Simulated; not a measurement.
# CH4AlFO: single points with varied inputs, part 2 of 2

Gaussian basis; the settings change from run to run.

**7. wPBEh/pcseg-2**

Set apart from the defaults: charge +1, multiplicity 2.

The input, in.yaml:

```yaml
crystal:
  periodic: [false, false, false]
  atoms:
    - {symbol: O, position_ang: [0.048241, 0.817934, -0.708873]}
    - {symbol: C, position_ang: [0.409587, 0.489918, 0.739793]}
    - {symbol: Al, position_ang: [-0.031385, -1.077198, -0.299857]}
    - {symbol: F, position_ang: [-1.631275, -1.520428, -0.240923]}
    - {symbol: H, position_ang: [-0.740781, 1.365520, -0.757323]}
    - {symbol: H, position_ang: [-0.330749, 0.935394, 1.401962]}
    - {symbol: H, position_ang: [1.396891, 0.905782, 0.921535]}
    - {symbol: H, position_ang: [0.971570, -1.974024, -1.112114]}
basis:
  gaussian: {orbitals: pcseg-2}
total_charge: 1
magnetization: {spin_polarized: true, initial_magnetization: 1}
hamiltonian: {xc: {name: wPBEh}}
output: {forces: true}
```

The run is started by

```sh
> dft run in.yaml --threads 2 --pin off --events-out ev --progress --plain --max-ram 4352MiB
```

Log (excerpt; [...] marks lines left out):

```text
Functional definition: wPBEh
  name "wPBEh"
  cite "Heyd, Scuseria & Ernzerhof, J. Chem. Phys. 118, 8207 (2003) doi:10.1063/1.1564060"
  cite "Krukau, Vydrov, Izmaylov & Scuseria, J. Chem. Phys. 125, 224106 (2006) doi:10.1063/1.2404663"
  cite "Heyd & Scuseria, J. Chem. Phys. 120, 7274 (2004) doi:10.1063/1.1668634"
  cite "Ernzerhof & Perdew, J. Chem. Phys. 109, 3313 (1998) doi:10.1063/1.476928"
  cite "Perdew, Burke & Ernzerhof, Phys. Rev. Lett. 77, 3865 (1996) doi:10.1103/PhysRevLett.77.3865"
  parent pbe
[...]
951 factors; their error is unknown
76 factors; integrals over basis functions are off by at most 5.8e-7 eV
[...]
mean field -12449.26456891 eV, -457.5020344927 hartree, gradient 3.0e-5 eV, S^2 0.758352; 0 other end points of the search recorded, 0 dependent functions left out
[...]
reference -12449.26461138 eV, -457.5020360534 hartree; 20, 19 occupied and 160, 161 virtual orbitals, 951 factors
Total energy: -12449.26461138 eV, -457.5020360534 hartree
Atom 0 at     0.048241     0.817934    -0.708873 Å, force     1.022640    -1.150455     2.159466 eV/Å
Atom 1 at     0.409587     0.489918     0.739793 Å, force    -0.258995     4.539944    -0.983370 eV/Å
Atom 2 at    -0.031385    -1.077198    -0.299857 Å, force    -2.069446    -2.450627    -1.958234 eV/Å
Atom 3 at    -1.631275    -1.520428    -0.240923 Å, force     1.159080     0.571860     0.235255 eV/Å
Atom 4 at    -0.740781     1.365520    -0.757323 Å, force    -0.607328     0.112208     0.030171 eV/Å
Atom 5 at    -0.330749     0.935394     1.401962 Å, force    -0.268287    -0.662963     0.249172 eV/Å
Atom 6 at     1.396891     0.905782     0.921535 Å, force     0.573571    -0.991427     0.008948 eV/Å
Atom 7 at     0.971570    -1.974024    -1.112114 Å, force     0.448765     0.031460     0.258591 eV/Å
Dipole moment:     0.610923     0.763801     0.380260 e Å
```

Run time: 2.6 s. Hardware: 2 threads of AMD EPYC 9B45, shared host; peak memory 0.46 GiB.

Largest force 4.652 eV/Å, ⟨S²⟩ 0.758.

**8. BHLYP/aug-cc-pVTZ**

This run has charge +1, multiplicity 2, atoms shaken by 0.15 Å, D3(BJ) with three-body dispersion, high accuracy.

The input, in.yaml:

```yaml
crystal:
  periodic: [false, false, false]
  atoms:
    - {symbol: O, position_ang: [-0.046338, 0.941093, -0.544749]}
    - {symbol: C, position_ang: [0.368787, 0.448420, 0.905830]}
    - {symbol: Al, position_ang: [0.052601, -1.143084, -0.393358]}
    - {symbol: F, position_ang: [-1.784954, -1.467661, -0.621925]}
    - {symbol: H, position_ang: [-0.508424, 1.437063, -0.941705]}
    - {symbol: H, position_ang: [-0.187771, 1.069620, 1.698905]}
    - {symbol: H, position_ang: [1.594204, 0.754914, 0.866167]}
    - {symbol: H, position_ang: [1.118990, -1.693740, -1.045812]}
basis:
  gaussian: {orbitals: aug-cc-pVTZ}
total_charge: 1
magnetization: {spin_polarized: true, initial_magnetization: 1}
hamiltonian: {xc: {name: BHLYP}, dispersion: d3bjatm}
accuracy: high
```

The command is unchanged.

Log:

```text
Functional definition: BHLYP
  name "BHLYP"
  cite "Becke, J. Chem. Phys. 98, 1372 (1993) doi:10.1063/1.464304"
  cite "Becke, Phys. Rev. A 38, 3098 (1988) doi:10.1103/PhysRevA.38.3098"
  cite "Lee, Yang & Parr, Phys. Rev. B 37, 785 (1988) doi:10.1103/PhysRevB.37.785"
  parameter a = 0.5
  exchange = (1 - a)*b88_x + a*exact_x
  correlation = lyp_c
4304 factors; integrals over basis functions are off by at most 3.5e-9 eV
mean field evaluation 1: about -12436.1790 eV, gradient 6.8e1 eV
mean field evaluation 2: about -12401.2460 eV, gradient 1.2e2 eV
mean field evaluation 4: about -12451.0474 eV, gradient 6.8e0 eV
mean field evaluation 8: about -12451.2878 eV, gradient 9.2e-1 eV
mean field evaluation 16: about -12451.3000 eV, gradient 9.8e-3 eV
mean field evaluation 32: about -12451.3000 eV, gradient 6.5e-7 eV
mean field -12451.30002209 eV, -457.5768360174 hartree, gradient 5.7e-8 eV, S^2 0.758591; 0 other end points of the search recorded, 0 dependent functions left out
reference -12451.30005363 eV, -457.5768371765 hartree; 20, 19 occupied and 260, 261 virtual orbitals, 4304 factors
Total energy: -12451.46883542 eV, -457.5830397929 hartree
```

Run time: 22 s. Hardware: 2 threads of AMD EPYC 9B45, shared host; peak memory 2.5 GiB.

⟨S²⟩ 0.759.

**9. PBEsol/cc-pVTZ-DK**

This run has charge +1, multiplicity 2, the search for lower states set to off.

The input, in.yaml:

```yaml
crystal:
  periodic: [false, false, false]
  atoms:
    - {symbol: O, position_ang: [0.048241, 0.817934, -0.708873]}
    - {symbol: C, position_ang: [0.409587, 0.489918, 0.739793]}
    - {symbol: Al, position_ang: [-0.031385, -1.077198, -0.299857]}
    - {symbol: F, position_ang: [-1.631275, -1.520428, -0.240923]}
    - {symbol: H, position_ang: [-0.740781, 1.365520, -0.757323]}
    - {symbol: H, position_ang: [-0.330749, 0.935394, 1.401962]}
    - {symbol: H, position_ang: [1.396891, 0.905782, 0.921535]}
    - {symbol: H, position_ang: [0.971570, -1.974024, -1.112114]}
basis:
  gaussian: {orbitals: cc-pVTZ-DK}
total_charge: 1
magnetization: {spin_polarized: true, initial_magnetization: 1}
hamiltonian: {xc: {name: PBEsol}}
scf: {lower_state_search: off}
output: {forces: true}
```

Launched as before.

Log (excerpt; [...] marks lines left out):

```text
Functional definition: PBEsol
  name "PBEsol"
  cite "Perdew et al., Phys. Rev. Lett. 100, 136406 (2008) doi:10.1103/PhysRevLett.100.136406"
  cite "Perdew, Burke & Ernzerhof, Phys. Rev. Lett. 77, 3865 (1996) doi:10.1103/PhysRevLett.77.3865"
  parent pbesol
[...]
988 factors; their error is unknown
[...]
mean field -12430.71508911 eV, -456.8203536836 hartree, gradient 2.6e-6 eV, S^2 0.753371; 0 other end points of the search recorded, 0 dependent functions left out
[...]
reference -12430.71513221 eV, -456.8203552673 hartree; 20, 19 occupied and 160, 161 virtual orbitals, 988 factors
Total energy: -12430.71513221 eV, -456.8203552673 hartree
Relativity: scalar
Atom 0 at     0.048241     0.817934    -0.708873 Å, force     1.411950    -1.033240     1.590100 eV/Å
Atom 1 at     0.409587     0.489918     0.739793 Å, force    -0.355493     3.351112    -0.996834 eV/Å
Atom 2 at    -0.031385    -1.077198    -0.299857 Å, force    -1.211177    -1.757306    -1.237633 eV/Å
Atom 3 at    -1.631275    -1.520428    -0.240923 Å, force     0.288501     0.241939     0.165895 eV/Å
Atom 4 at    -0.740781     1.365520    -0.757323 Å, force    -1.118632     0.503922    -0.002414 eV/Å
Atom 5 at    -0.330749     0.935394     1.401962 Å, force    -0.475071    -0.373442     0.427922 eV/Å
Atom 6 at     1.396891     0.905782     0.921535 Å, force     0.878016    -0.718314     0.057719 eV/Å
Atom 7 at     0.971570    -1.974024    -1.112114 Å, force     0.581906    -0.214672    -0.004756 eV/Å
Dipole moment:     0.541073     0.654566     0.282537 e Å
Checks for a lower state left out: stability, starts, cluster_reference, orbital_swaps, neighbouring_geometries, increment
```

Run time: 1.2 s. Hardware: 2 threads of AMD EPYC 9B45, shared host.

Largest force 3.514 eV/Å, ⟨S²⟩ 0.753.

**10. SVWN5/aug-cc-pVDZ**

Options: relativity set to scalar, high accuracy.

Edit in.yaml of step 9 so:

```diff
@@ -12,7 +12,5 @@
 basis:
-  gaussian: {orbitals: cc-pVTZ-DK}
-total_charge: 1
-magnetization: {spin_polarized: true, initial_magnetization: 1}
-hamiltonian: {xc: {name: PBEsol}}
-scf: {lower_state_search: off}
+  gaussian: {orbitals: aug-cc-pVDZ}
+hamiltonian: {xc: {name: SVWN5}, pseudopotentials: {relativity: scalar}}
+accuracy: high
 output: {forces: true}
```

The command is unchanged.

Log (excerpt; [...] marks lines left out):

```text
Functional definition: SVWN5
  name "SVWN5"
  cite "Dirac, Proc. Camb. Phil. Soc. 26, 376 (1930) doi:10.1017/S0305004100016108"
  cite "Slater, Phys. Rev. 81, 385 (1951) doi:10.1103/PhysRev.81.385"
  cite "Vosko, Wilk & Nusair, Can. J. Phys. 58, 1200 (1980) doi:10.1139/p80-159"
[...]
2646 factors; integrals over basis functions are off by at most 3.2e-9 eV
[...]
mean field -12408.82048525 eV, -456.0157418324 hartree, gradient 8.6e-9 eV, S^2 0.000000; 0 other end points of the search recorded, 0 dependent functions left out
[...]
reference -12408.82049657 eV, -456.0157422482 hartree; 20, 20 occupied and 112, 112 virtual orbitals, 2646 factors
Total energy: -12408.82049657 eV, -456.0157422482 hartree
Relativity: scalar
Atom 0 at     0.048241     0.817934    -0.708873 Å, force     0.681801    -0.178677     0.047959 eV/Å
Atom 1 at     0.409587     0.489918     0.739793 Å, force    -0.186311    -0.233865    -0.478292 eV/Å
Atom 2 at    -0.031385    -1.077198    -0.299857 Å, force     0.632690    -0.147142     0.128662 eV/Å
Atom 3 at    -1.631275    -1.520428    -0.240923 Å, force    -0.731672    -0.143766     0.028259 eV/Å
Atom 4 at    -0.740781     1.365520    -0.757323 Å, force    -0.651940     0.425782    -0.044929 eV/Å
Atom 5 at    -0.330749     0.935394     1.401962 Å, force    -0.423258     0.193239     0.359578 eV/Å
Atom 6 at     1.396891     0.905782     0.921535 Å, force     0.570083     0.178002     0.093487 eV/Å
Atom 7 at     0.971570    -1.974024    -1.112114 Å, force     0.108606    -0.093574    -0.134724 eV/Å
Dipole moment:     0.100532     0.576900     0.127971 e Å
```

Wall time 3 s (2 threads of AMD EPYC 9B45, shared host); peak memory 0.46 GiB.

Largest force 0.780 eV/Å, dipole 2.88 D.

**11. All runs side by side**

```
             level  charge  multiplicity               geometry  functions  energy (eV)    time
HSE06/x2c-TZVPPall       0             3                relaxed        191   -12468.393   3.4 s
  B97M-V/def2-TZVP       0             1  relaxed, point charge        154   -12464.654   2.7 s
        RPBE/6-31G       0             1                relaxed         48   -12460.613   0.4 s
SVWN5/x2c-TZVPPall       0             1  relaxed, point charge        191   -12413.052  0.75 s
 SPW92/def2-mTZVPP       0             1                 shaken        109   -12395.717   0.5 s
     wPBEh/pcseg-2       1             2                relaxed        180   -12449.265   2.6 s
 BHLYP/aug-cc-pVTZ       1             2                 shaken        280   -12451.469    22 s
 PBEsol/cc-pVTZ-DK       1             2                relaxed        180   -12430.715   1.2 s
 SVWN5/aug-cc-pVDZ       0             1                relaxed        132   -12408.820     3 s
```

**12. Outcome**

The summary covers parts 1 to 2.

| quantity | value |
| --- | --- |
| runs | 9 |
| quickest | RPBE/6-31G, 0.4 s |
| slowest | BHLYP/aug-cc-pVTZ, 22 s |
| spread of total energies, same state and geometry | 51.8 eV |
| dipole, same state and geometry | 2.88 to 3.09 D |

What this shows: Run time spans a factor of 54, from RPBE/6-31G to BHLYP/aug-cc-pVTZ. The jobs differ in tasks and options as well as level. The totals spread over 52 eV; they can't be compared across methods or bases. Some of these runs are scalar-relativistic and others not, which shifts the totals of all-electron atoms past neon by eV; core potentials, where a basis has them, take the core out of the total altogether. At the PBE0-D4/def2-TZVP geometry and in the same state, runs without warnings or point charges leave forces up to 2.42 eV/Å (RPBE/6-31G), against 4.0 eV/Å where the atoms were moved.
